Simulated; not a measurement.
**TaRu(100) (Pm-3m bulk, slab 9 Å thick): simulated STM**

Aim: relax TaRu(100) (Pm-3m bulk, slab 9 Å thick), then simulate its STM images at several biases.

Computed with an electronic-structure code (DFT LDA, scalar-relativistic, plane waves, PAW, unless a step's input says otherwise).

### Step 1. The structure to begin with

Symmetry: P4/mmm, No. 123, tetragonal system. Conventional cell: a = 3.187 Å, b = 3.187 Å, c = 26.561 Å, α = 90.00°, β = 90.00°, γ = 90.00°. Around Ru (site symmetry 4mm) lie 4 Ta at 2.76 Å. Around Ta (site symmetry 4mm) lie 8 Ru at 2.76 Å. Around Ru (site symmetry 4mm) lie 8 Ta at 2.76 Å. Ta (site symmetry 4/mmm) has 8 Ru at 2.76 Å as nearest neighbours.

Structure file:

```cif
data_structure
_symmetry_space_group_name_H-M 'P 1'
_symmetry_Int_Tables_number 1
_cell_length_a 3.1870
_cell_length_b 3.1870
_cell_length_c 26.5610
_cell_angle_alpha 90.000
_cell_angle_beta 90.000
_cell_angle_gamma 90.000
_cell_volume 269.78
loop_
_atom_site_label
_atom_site_type_symbol
_atom_site_fract_x
_atom_site_fract_y
_atom_site_fract_z
_atom_site_occupancy
Ru1 Ru 0.00000 0.00000 0.32002 1
Ta1 Ta 0.50000 0.50000 0.38001 1
Ru2 Ru 0.00000 0.00000 0.44001 1
Ta2 Ta 0.50000 0.50000 0.50000 1
Ru3 Ru 0.00000 0.00000 0.55999 1
Ta3 Ta 0.50000 0.50000 0.61999 1
Ru4 Ru 0.00000 0.00000 0.67998 1
```

Slab cut from the bulk at the bulk's listed lattice constants, lower half held.

### Step 2. Relaxing the atoms

Contents of input.yaml:

```yaml
crystal:
  lattice:
    - [3.187, 0.0, 0.0]
    - [0.0, 3.187, 0.0]
    - [0.0, 0.0, 26.5610001976]
  atoms:
    - { symbol: Ru, position: [0.0, 0.0, 0.3200180692] }
    - { symbol: Ta, position: [0.5, 0.5, 0.3800120496] }
    - { symbol: Ru, position: [0.0, 0.0, 0.4400060196] }
    - { symbol: Ta, position: [0.5, 0.5, 0.5] }
    - { symbol: Ru, position: [0.0, 0.0, 0.5599939804] }
    - { symbol: Ta, position: [0.5, 0.5, 0.6199879504] }
    - { symbol: Ru, position: [0.0, 0.0, 0.6799819308] }
basis:
  ecutwfc: 420.0
  fft_grid_basis: typed
kpoints:
  mp_grid: { grid: [8, 8, 1] }
hamiltonian:
  xc: lda
  pseudopotentials: { kind: paw }
scf:
  occupations: { method: gaussian, width: 0.1 }
output:
  forces: true
  eigenvalues: true
efield:
  axis: 3
  dipole_correction: true
  ramp_width: 0.04
relax:
  adjacent_minimum: "off"
  f_tol: 0.04
  max_steps: 40
  constraints: [{ sites: [0, 1, 2] }]
```

Started as:

```
$ dft run input.yaml --threads 1 --pin off --max-ram 2211MiB --backend cpu --events-out ev --progress --plain --runs-dir out
```

Output (excerpt; [...] marks lines left out):

```text
Warning: RAYON_NUM_THREADS=1 ignored (pool sized by the plan → 1); use --threads N
[...]
Pseudopotentials: kind: paw
Pseudopotential: Ru, paw, valence charge 16, recommended cutoff 420 eV (normal), Ru.paw
Pseudopotential: Ta, paw, valence charge 13, recommended cutoff 420 eV (normal), Ta.paw
Functional definition: SPW92
[...]
Crystal: 7 atoms, lattice volume = 269.779 Å³
Basis set: ecut = 420 eV, 5305 PW (Γ)
Bands: 62, of which v1, the nominal top of the filled ones, is band 52 counted from 1 (51 counted from 0)
Symmetry: 8 space group operations
k-points: 15 of 64
[...]
SCF iter   1: F=—  HF=-52078.065931 eV  |F-HF|=—  |Δ(HF+E_count)|=         —  Δρ=1.52e-2  dr2=4.18e0  ethr=1.77e-3  p=0.000 e·Å  D=2.28e-13 V/Å  ΔV_dip=-0.00 eV  dr2_dipole=6.18e-6  V_vac-E_F(+/−)=4.32/4.33 eV  ⟨swp⟩=8.4  Hψ=4282  notcnv=0
[...]
relax step   1: F+E_penalty+E_count = -52077.94184303 eV  Δ(F+E_penalty+E_count) = +0.000e0 eV  max|allowed force component| = 3.732e0 eV/Å  Δτ_max = 0.0000 Å  (7 SCF iters, dr2 threshold 4.00e-5 eV, accepted)
[...]
relax step   4: F+E_penalty+E_count = -52078.88773649 eV  Δ(F+E_penalty+E_count) = -1.063e-1 eV  max|allowed force component| = 1.364e-1 eV/Å  Δτ_max = 0.1919 Å  (9 SCF iters, dr2 threshold 3.50e-5 eV, accepted)
[...]
relax step   5: F+E_penalty+E_count = -52078.88963460 eV  Δ(F+E_penalty+E_count) = -1.898e-3 eV  max|allowed force component| = 1.820e-2 eV/Å  Δτ_max = 0.0259 Å  (9 SCF iters, accepted)
SCF converged after 9 iterations
Free energy (F): -52078.889635 eV
[...]
E sigma→0 (E₀):  -52078.875631 eV
Entropy (-TS):   -0.028007 eV (-4.001 meV/atom)
Fermi energy:    5.968382 eV
Dipole field:    D = -0.000203 V/Å  (p = -0.000302 e·Å, saw-weighted, corrected)
Work function:   Φ+ = 4.4455 eV   Φ− = 4.4401 eV
Levels:          The Fermi level and band energies are counted from a zero that moves with the ramp; work functions are not
[...]
--- Forces (eV/Å), atoms counted from 1 ---
  atom   1  Ru     0.00000000     0.00000000     3.87303181
  atom   2  Ta     0.00000000     0.00000000    -3.18986215
  atom   3  Ru     0.00000000     0.00000000    -0.71638069
  atom   4  Ta    -0.00000000     0.00000000     0.00220381
  atom   5  Ru     0.00000000     0.00000000     0.01819934
  atom   6  Ta    -0.00000000     0.00000000     0.00473598
  atom   7  Ru    -0.00000000     0.00000000     0.00815868
[...]
--- Band table (eV; the first three rows and the last of 15) ---
[...]
--- Relaxed structure (5 steps of the walk, 5 accepted, 0 SCFs on fresh bases) ---
  F+E_penalty+E_count = -52078.88963460 eV   max|allowed force component| = 1.820e-2 eV/Å
  atoms:
    - { symbol: Ru, position: [0.0, 0.0, 0.3200180691999999] }
    - { symbol: Ta, position: [0.5, 0.5, 0.38001204959999996] }
    - { symbol: Ru, position: [0.0, 0.0, 0.44000601959999996] }
    - { symbol: Ta, position: [0.5, 0.5, 0.49556692647093536] }
    - { symbol: Ru, position: [8.686929071404618e-35, 0.0, 0.5518231908019163] }
    - { symbol: Ta, position: [0.5, 0.5, 0.6132313889912112] }
    - { symbol: Ru, position: [2.3039246667638335e-34, 0.0, 0.6574722950689051] }
```

It took 2.7 min on 1 thread of Arm Neoverse V1, shared host; peak memory 0.51 GiB.

Relaxation path:

```
step  energy from step 1 (eV/cell)  largest force component (eV/Å)
   1                        0.0000                          3.7325
   2                       -0.6647                          1.3034
   3                       -0.8396                          0.5357
   4                       -0.9459                          0.1364
   5                       -0.9478                          0.0182
```

Step 1 is the start.

A dipole layer in the vacuum cancels the field that periodic copies would set up if the slab's two faces differ.

Atoms 1, 2, 3, counted from 1, stay fixed.

From the log: work function 4.45 eV.

### Step 3. Densities by energy window

The windows are in eV from the zero of bias; a denser mesh resolves them.

Contents of input.yaml:

```yaml
crystal:
  lattice:
    - [3.187, 0.0, 0.0]
    - [0.0, 3.187, 0.0]
    - [0.0, 0.0, 26.5610001976]
  atoms:
    - { symbol: Ru, position: [0.0, 0.0, 0.3200180692] }
    - { symbol: Ta, position: [0.5, 0.5, 0.3800120496] }
    - { symbol: Ru, position: [0.0, 0.0, 0.4400060196] }
    - { symbol: Ta, position: [0.5, 0.5, 0.4955669265] }
    - { symbol: Ru, position: [0.0, 0.0, 0.5518231908] }
    - { symbol: Ta, position: [0.5, 0.5, 0.613231389] }
    - { symbol: Ru, position: [0.0, 0.0, 0.6574722951] }
basis:
  ecutwfc: 420.0
  fft_grid_basis: typed
kpoints:
  mp_grid: { grid: [16, 16, 1] }
hamiltonian:
  xc: lda
  pseudopotentials: { kind: paw }
scf:
  occupations: { method: gaussian, width: 0.1 }
output:
  forces: true
  eigenvalues: true
  band_densities:
    - { e_range: [-2.0, -1.0] }
    - { e_range: [-1.0, -0.5] }
    - { e_range: [-0.5, -0.25] }
    - { e_range: [-0.25, 0.0] }
    - { e_range: [0.0, 0.25] }
    - { e_range: [0.25, 0.5] }
    - { e_range: [0.5, 1.0] }
    - { e_range: [1.0, 1.5] }
  band_residual_tolerance: 1.0e-05
  write_potential: true
  elf: true
  write_density: true
  volumetric_format: npy
efield:
  axis: 3
  dipole_correction: true
  ramp_width: 0.04
checkpoint:
  read: start.run
  write: ck
  compress: false
  write_wavefunctions: false
  write_every: 100000
```

Started as:

```
$ dft run input.yaml --threads 1 --pin off --max-ram 2211MiB --backend cpu --events-out ev --progress --plain --runs-dir out
```

Output:

```text
Warning: RAYON_NUM_THREADS=1 ignored (pool sized by the plan → 1); use --threads N
Engine: dft, aarch64-unknown-linux-gnu
[... 4 set-up lines as earlier in the session ...]
  exchange = slater_x
  correlation = pw_c
Crystal: 7 atoms, lattice volume = 269.779 Å³
Basis set: ecut = 420 eV, 5305 PW (Γ)
Bands: 62, of which v1, the nominal top of the filled ones, is band 52 counted from 1 (51 counted from 0)
[... 1 set-up line as earlier in the session ...]
Space group: P4mm (ITA 99), of the structure as read, at distance tolerance 6.5e-5 Å
k-points: 45 of 256
Non-local potential: Ru, projectors of the file, l = 0: 3, l = 1: 2, l = 2: 2, l = 3: 1
Non-local potential: Ta, projectors of the file, l = 0: 3, l = 1: 2, l = 2: 2, l = 3: 1
PAW form: soft (Blöchl's): semilocal exchange-correlation on the pseudo side does not see the compensation charge
PAW frozen core: Ru, regenerated for the run's functional, and the local potential with it (the file was generated under x = pbe(κ = 0.804, μ = 0.2195149727645171), c = pbe(β = 0.06672455060314922))
PAW frozen core: Ta, regenerated for the run's functional, and the local potential with it (the file was generated under x = pbe(κ = 0.804, μ = 0.2195149727645171), c = pbe(β = 0.06672455060314922))
PAW one-centre angular grid: Ru, 590 points (default); XC on 64 Gauss nodes
PAW one-centre angular grid: Ta, 590 points (default); XC on 64 Gauss nodes
Initial density: read from a saved state, or passed on in memory by an earlier SCF of this step, an earlier step, the calling program or the single point that the run made first
Stability of the state it starts from, as read at its close in the unpolarized treatment: not read negative (Ritz values of 1 − χ₀K, real part plus size of imaginary part, from 1.1 to 1.2, by its mixing steps under the symmetry group of the SCF that read it)
Initial wavefunctions: pseudopotential atomic-orbital guess
Functional: x = slater, c = lda
iter 1 solved again at ethr=4.12e-5 eV; its pass at ethr=3.10e-3 eV (dr2=4.24e-2 eV) is discarded
SCF iter   1: F=—  HF=-52078.888364 eV  |F-HF|=—  |Δ(HF+E_count)|=         —  Δρ=1.98e-3  dr2=5.05e-2  ethr=4.12e-5  p=-0.000 e·Å  D=-2.15e-4 V/Å  ΔV_dip=0.01 eV  dr2_dipole=1.35e-2  V_vac-E_F(+/−)=4.42/4.41 eV  ⟨swp⟩=2.5  Hψ=17274  notcnv=0
efield: sawtooth ramp at fractional position 0.9800 (handed on by an earlier solve), width 0.0400; the density the first Hamiltonian is built on has a dipole p = -0.000 e·Å; the dipole correction subtracts the counter field D = -2.15e-4 V/Å, which shifts the + side's vacuum level by +0.01 eV against the − side's; the planar-averaged density in the ramp window peaks in size at 1.7e-6 e/Å³
preconditioner: auto → LDOS  [metal: Δε(μ)=0.013 eV  Ē_g=4.295 eV  σ=0.100 eV  W_gap=0.07  n_scr=62 (ndim 8)  ℏωp=15.5 eV  f_vac=0.539  D(μ)=6.00/eV (n_scr^D=28)  β→1.0]
SCF iter   2: F=—  HF=-52078.887967 eV  |F-HF|=—  |Δ(HF+E_count)|=   3.97e-4  Δρ=2.19e-3  dr2=5.62e-2  ethr=4.12e-5  p=0.003 e·Å  D=2.04e-3 V/Å  ΔV_dip=-0.05 eV  dr2_dipole=1.57e-2  V_vac-E_F(+/−)=4.41/4.47 eV  ⟨swp⟩=2.0  Hψ=3411  notcnv=0
SCF iter   3: F=—  HF=-52078.885944 eV  |F-HF|=—  |Δ(HF+E_count)|=   2.02e-3  Δρ=2.24e-4  dr2=3.22e-4  ethr=4.12e-5  p=0.003 e·Å  D=1.83e-3 V/Å  ΔV_dip=-0.05 eV  dr2_dipole=1.34e-4  V_vac-E_F(+/−)=4.41/4.46 eV  ⟨swp⟩=2.0  Hψ=2943  notcnv=0
SCF iter   4: F=—  HF=-52078.885956 eV  |F-HF|=—  |Δ(HF+E_count)|=   1.21e-5  Δρ=9.43e-5  dr2=1.02e-4  ethr=3.13e-7  p=0.004 e·Å  D=2.49e-3 V/Å  ΔV_dip=-0.07 eV  dr2_dipole=4.67e-5  V_vac-E_F(+/−)=4.41/4.47 eV  ⟨swp⟩=2.7  Hψ=4804  notcnv=0
SCF iter   5: F=—  HF=-52078.885968 eV  |F-HF|=—  |Δ(HF+E_count)|=   1.18e-5  Δρ=4.20e-5  dr2=2.98e-5  ethr=9.89e-8  p=0.005 e·Å  D=3.15e-3 V/Å  ΔV_dip=-0.08 eV  dr2_dipole=1.34e-5  V_vac-E_F(+/−)=4.41/4.49 eV  ⟨swp⟩=2.2  Hψ=3752  notcnv=0
SCF iter   6: F=—  HF=-52078.886085 eV  |F-HF|=—  |Δ(HF+E_count)|=   1.17e-4  Δρ=2.24e-5  dr2=5.20e-6  ethr=2.90e-8  p=0.005 e·Å  D=3.56e-3 V/Å  ΔV_dip=-0.09 eV  dr2_dipole=1.17e-6  V_vac-E_F(+/−)=4.40/4.50 eV  ⟨swp⟩=2.1  Hψ=3615  notcnv=0
SCF iter   7: F=—  HF=-52078.886085 eV  |F-HF|=—  |Δ(HF+E_count)|=   3.42e-7  Δρ=9.66e-6  dr2=1.02e-6  ethr=5.05e-9  p=0.006 e·Å  D=3.75e-3 V/Å  ΔV_dip=-0.10 eV  dr2_dipole=2.49e-7  V_vac-E_F(+/−)=4.40/4.50 eV  ⟨swp⟩=2.2  Hψ=3635  notcnv=0
SCF iter   8: F=—  HF=-52078.886086 eV  |F-HF|=—  |Δ(HF+E_count)|=   5.42e-7  Δρ=5.30e-6  dr2=2.82e-7  ethr=9.94e-10  p=0.006 e·Å  D=3.80e-3 V/Å  ΔV_dip=-0.10 eV  dr2_dipole=5.85e-8  V_vac-E_F(+/−)=4.40/4.50 eV  ⟨swp⟩=1.9  Hψ=3454  notcnv=0
SCF iter   9: F=-52078.886086 eV  HF=-52078.886086 eV  |F-HF|=1.58e-8  |Δ(HF+E_count)|=   6.85e-8  Δρ=1.72e-6  dr2=2.35e-8  ethr=9.71e-11  p=0.006 e·Å  D=3.82e-3 V/Å  ΔV_dip=-0.10 eV  dr2_dipole=6.30e-9  V_vac-E_F(+/−)=4.40/4.50 eV  ⟨swp⟩=19.0  Hψ=24709  notcnv=0
SCF 1 converged in 9 iterations: F = -52078.886086 eV  dr2 = 2.35e-8
NSCF: frozen V_eff on 45 k-points
efield: sawtooth ramp at fractional position 0.9800 (kept from the solve that this one continues, or follows in the run), width 0.0400; the density the first Hamiltonian is built on has a dipole p = 0.006 e·Å; the dipole correction subtracts the counter field D = 3.82e-3 V/Å, which shifts the + side's vacuum level by -0.10 eV against the − side's; the planar-averaged density in the ramp window peaks in size at 1.7e-6 e/Å³
WARN: The output density's exchange-correlation potential varies sharply where the density is thin. Do not read a vacuum level from v_tot or v_xc, or from such a field of the output density. On a cell that repeats whose density bears no net charge and no dipole along the vacuum's axis use v_es (v_loc + v_h of the components); under efield.dipole_correction with no amplitude use v_es + v_field, which holds any external_charges[].barrier, or the levels of the report's work_function block, which leave it out; under a non-zero efield.amplitude the vacuum is tilted and has no level; on a cell that repeats and bears such a dipole with no correction it is tilted too, and efield.dipole_correction with no amplitude gives each side of its ramp a level where efield: is served; in a cell that repeats whose density bears a net charge (total_charge, or a fill off its count) it is curved and has none; of a slab under crystal.periodic whose density bears no net charge use v_es, which has a level on each side, short of where the two are joined; of another it falls or rises all the way out and has none; of a slab beside external_charges read slab_vacuum_level instead, which it has where they leave it neutral. The grid or the basis barely resolves most such structure, and the values can differ between equally converged runs; as a rule a tighter scf.convergence.dr2_threshold does not remove it. Where the density itself ripples (under the LDA too) a higher basis.ecutwfc lessens it. The files hold the spikes' plane waves up to the density's cutoff. Files: v_tot_of_output_density and the like, and their columns of v_z.tsv (output.write_potential); v_xc_of_output_density and the like, and their columns of v_comp_z.tsv (output.write_potential_components). Measured: with its Gaussian average of σ = 0.25 Å subtracted twice, the exchange-correlation potential is over 0.1 eV at 71 of the grid points where the equally averaged density (valence and model cores) is under 1e-3 e/Å³, and 0.315 eV at the most among them, at an averaged density of 2.1e-5 e/Å³. The input density's (outcome.potential() and, of a run that writes arrays, v_tot and v_xc) is over 0.1 eV, so measured, at 69 points of its own thin density, 0.316 eV at the most. See output.write_potential in the manual, Limitations
SCF converged after 9 iterations
Free energy (F): -52078.886086 eV
Harris-Foulkes:  -52078.886086 eV  (|F-HF|=1.58e-8)
Internal energy: -52078.856103 eV  (E = F + TS)
E sigma→0 (E₀):  -52078.871094 eV
Entropy (-TS):   -0.029983 eV (-4.283 meV/atom)
Fermi energy:    5.976435 eV
Dipole field:    D = 0.003732 V/Å  (p = 0.005565 e·Å, saw-weighted, corrected)
Work function:   Φ+ = 4.4045 eV   Φ− = 4.5036 eV
Levels:          The Fermi level and band energies are counted from a zero that moves with the ramp; work functions are not
--- Per-component energies (eV) ---
  E_band       = -2175.546290
  E_kinetic    = 3156.767801
  E_local      = -157056.208286  (includes V_loc(G=0)·N_el)
  E_nonlocal   = 1461.522792
  E_hartree    = 76541.148887
  E_xc         = -1404.003989
  E_vxc        = -1561.761163  (∫ρ·V_xc dr)
  E_paw        = -37815.151626  (= ΣΔE_a)
  E_vpaw       = -1258.235637  (= ΣTr[D̂ρ^β])
  E_aug_tail   = -0.000496  (compensation charges beyond the density's cutoff)
  E_efield     = 0.000010  (sawtooth field / dipole correction)
  E_vefield    = 0.063108  (∫n·V_field dr)
  E_ewald      = 63034.005354
  E_core_change = 3.063448  (= ΣΔE_core)
  E_smearing   = -0.029983  (= −TS)
  E_closure    = -0.000000  (closes the sum)
  Σ components = -52078.886086   (vs F -52078.886086, Δ=0.00e0)
--- Forces (eV/Å), atoms counted from 1 ---
  atom   1  Ru     0.00000000     0.00000000     3.58566871
  atom   2  Ta     0.00000000     0.00000000    -2.94364479
  atom   3  Ru     0.00000000     0.00000000    -0.71275312
  atom   4  Ta    -0.00000000     0.00000000    -0.01978013
  atom   5  Ru     0.00000000     0.00000000     0.00988730
  atom   6  Ta     0.00000000     0.00000000     0.12413290
  atom   7  Ru    -0.00000000     0.00000000    -0.04328664
  max |Σ_I F_I| component: 2.24e-4 eV/Å
--- Band table (eV; the first three rows and the last of 45) ---
  k-point 0: bands = ["-67.0046", "-66.9935", "-66.3668", "-66.0284", "-62.5267", "-62.4405", "-62.3499", "-37.1606", "-37.0644", "-37.0644", "-37.0448", "-37.0304", "-37.0304", "-36.4867", "-36.4381", "-36.4381", "-36.2241", "-35.9698", "-35.9698", "-29.1856", "-28.9332", "-28.9051", "-28.9051", "-28.8394", "-28.7731", "-28.7731", "-28.7369", "-28.7369", "-2.5023", "-1.2415", "-0.0270", "0.1465", "0.3045", "0.6264", "1.1996", "1.7928", "2.1471", "2.4052", "2.8188", "3.3650", "3.4184", "3.4184", "3.6549", "3.6549", "3.8069", "4.5405", "4.6898", "4.6898", "4.9010", "4.9010", "5.1240", "5.3917", "5.5875", "5.6603", "6.2933", "6.2933", "6.4833", "6.8828", "7.4233", "7.4714", "7.7398", "7.7398"]
  k-point 1: bands = ["-67.0042", "-66.9933", "-66.3663", "-66.0281", "-62.5264", "-62.4400", "-62.3497", "-37.1611", "-37.0682", "-37.0637", "-37.0449", "-37.0344", "-37.0299", "-36.4870", "-36.4418", "-36.4371", "-36.2239", "-35.9736", "-35.9694", "-29.1826", "-28.9335", "-28.9139", "-28.9048", "-28.8388", "-28.7838", "-28.7725", "-28.7480", "-28.7376", "-2.4189", "-1.1750", "0.0343", "0.1793", "0.3465", "0.6753", "1.2330", "1.8043", "2.1460", "2.4294", "2.8241", "3.2264", "3.2944", "3.3991", "3.6107", "3.6367", "3.9629", "4.3275", "4.6058", "4.6995", "4.8420", "4.9473", "5.2516", "5.5292", "5.5536", "5.6842", "6.2777", "6.5560", "6.5894", "6.8356", "7.3911", "7.4622", "7.6618", "7.6767"]
  k-point 2: bands = ["-67.0032", "-66.9925", "-66.3651", "-66.0274", "-62.5254", "-62.4389", "-62.3492", "-37.1624", "-37.0792", "-37.0617", "-37.0492", "-37.0415", "-37.0283", "-36.4880", "-36.4522", "-36.4342", "-36.2233", "-35.9843", "-35.9682", "-29.1743", "-28.9528", "-28.9204", "-28.9041", "-28.8377", "-28.8138", "-28.7791", "-28.7709", "-28.7395", "-2.1748", "-0.9866", "0.2025", "0.2450", "0.4797", "0.7958", "1.3234", "1.7715", "2.2155", "2.4892", "2.8986", "2.9437", "3.1417", "3.3892", "3.4659", "3.5958", "3.9366", "4.1702", "4.4340", "4.6909", "4.7258", "4.9709", "5.3975", "5.5276", "5.8274", "5.9505", "6.3043", "6.6358", "6.7381", "7.1646", "7.2496", "7.4150", "7.5895", "7.6485"]
  k-point 44: bands = ["-66.9886", "-66.9795", "-66.3483", "-66.0153", "-62.5044", "-62.4175", "-62.3311", "-37.1690", "-37.1690", "-37.1427", "-37.1286", "-37.1286", "-37.0199", "-36.5509", "-36.5509", "-36.4693", "-36.2048", "-36.0599", "-36.0599", "-29.1573", "-29.1573", "-29.1342", "-29.0218", "-29.0218", "-28.9756", "-28.9756", "-28.8918", "-28.8067", "0.0690", "0.2947", "1.2952", "1.4913", "1.9485", "1.9485", "2.1074", "2.1074", "2.6386", "2.7225", "3.0315", "3.0315", "3.1762", "3.4613", "3.4613", "3.8015", "3.8015", "5.0725", "5.0725", "5.4788", "5.5538", "5.6328", "5.8265", "6.0514", "6.1554", "6.3326", "6.7958", "7.3186", "7.3186", "7.5338", "8.0347", "8.0347", "8.4382", "9.7601"]
--- Band densities, each state counted as filled ---
  window                                       electrons  max residual (eV)  cut levels
  e_range: [-2, -1]                             8.914062             3.0e-9           0
  e_range: [-1, -0.5]                           1.906250             2.6e-9           0
  e_range: [-0.5, -0.25]                        0.992188             3.2e-9           0
  e_range: [-0.25, 0]                           1.257812             5.4e-9           0
  e_range: [0, 0.25]                            2.390625             4.3e-6           0
  e_range: [0.25, 0.5]                          2.757812             3.5e-6           0
  e_range: [0.5, 1]                             4.492188             3.2e-6           0
  e_range: [1, 1.5]                             4.593750             4.7e-6           0
```

Wall time 4.2 min (1 thread of Arm Neoverse V1, shared host); peak memory 0.87 GiB.

This gives work function 4.40 eV (top face), 4.50 eV (bottom face); dipole along +c 0.006 e·Å per cell.

band_densities.tsv:

```
# window	n_electrons	max_residual_ev	n_cut_levels
# fermi_ev = 5.976435
# range_zeros_ev = 5.976435
# range_zeros_ev: from where a range's energies are measured, in spin up and in spin down where the run solves two channels
e_range_-2_-1	8.914062	3.038e-9	0
e_range_-1_-0.5	1.906250	2.605e-9	0
e_range_-0.5_-0.25	0.992188	3.162e-9	0
e_range_-0.25_0	1.257812	5.368e-9	0
e_range_0_0.25	2.390625	4.338e-6	0
e_range_0.25_0.5	2.757812	3.460e-6	0
e_range_0.5_1	4.492188	3.158e-6	0
e_range_1_1.5	4.593750	4.741e-6	0
```

(Part 1 of 2 ends here.)
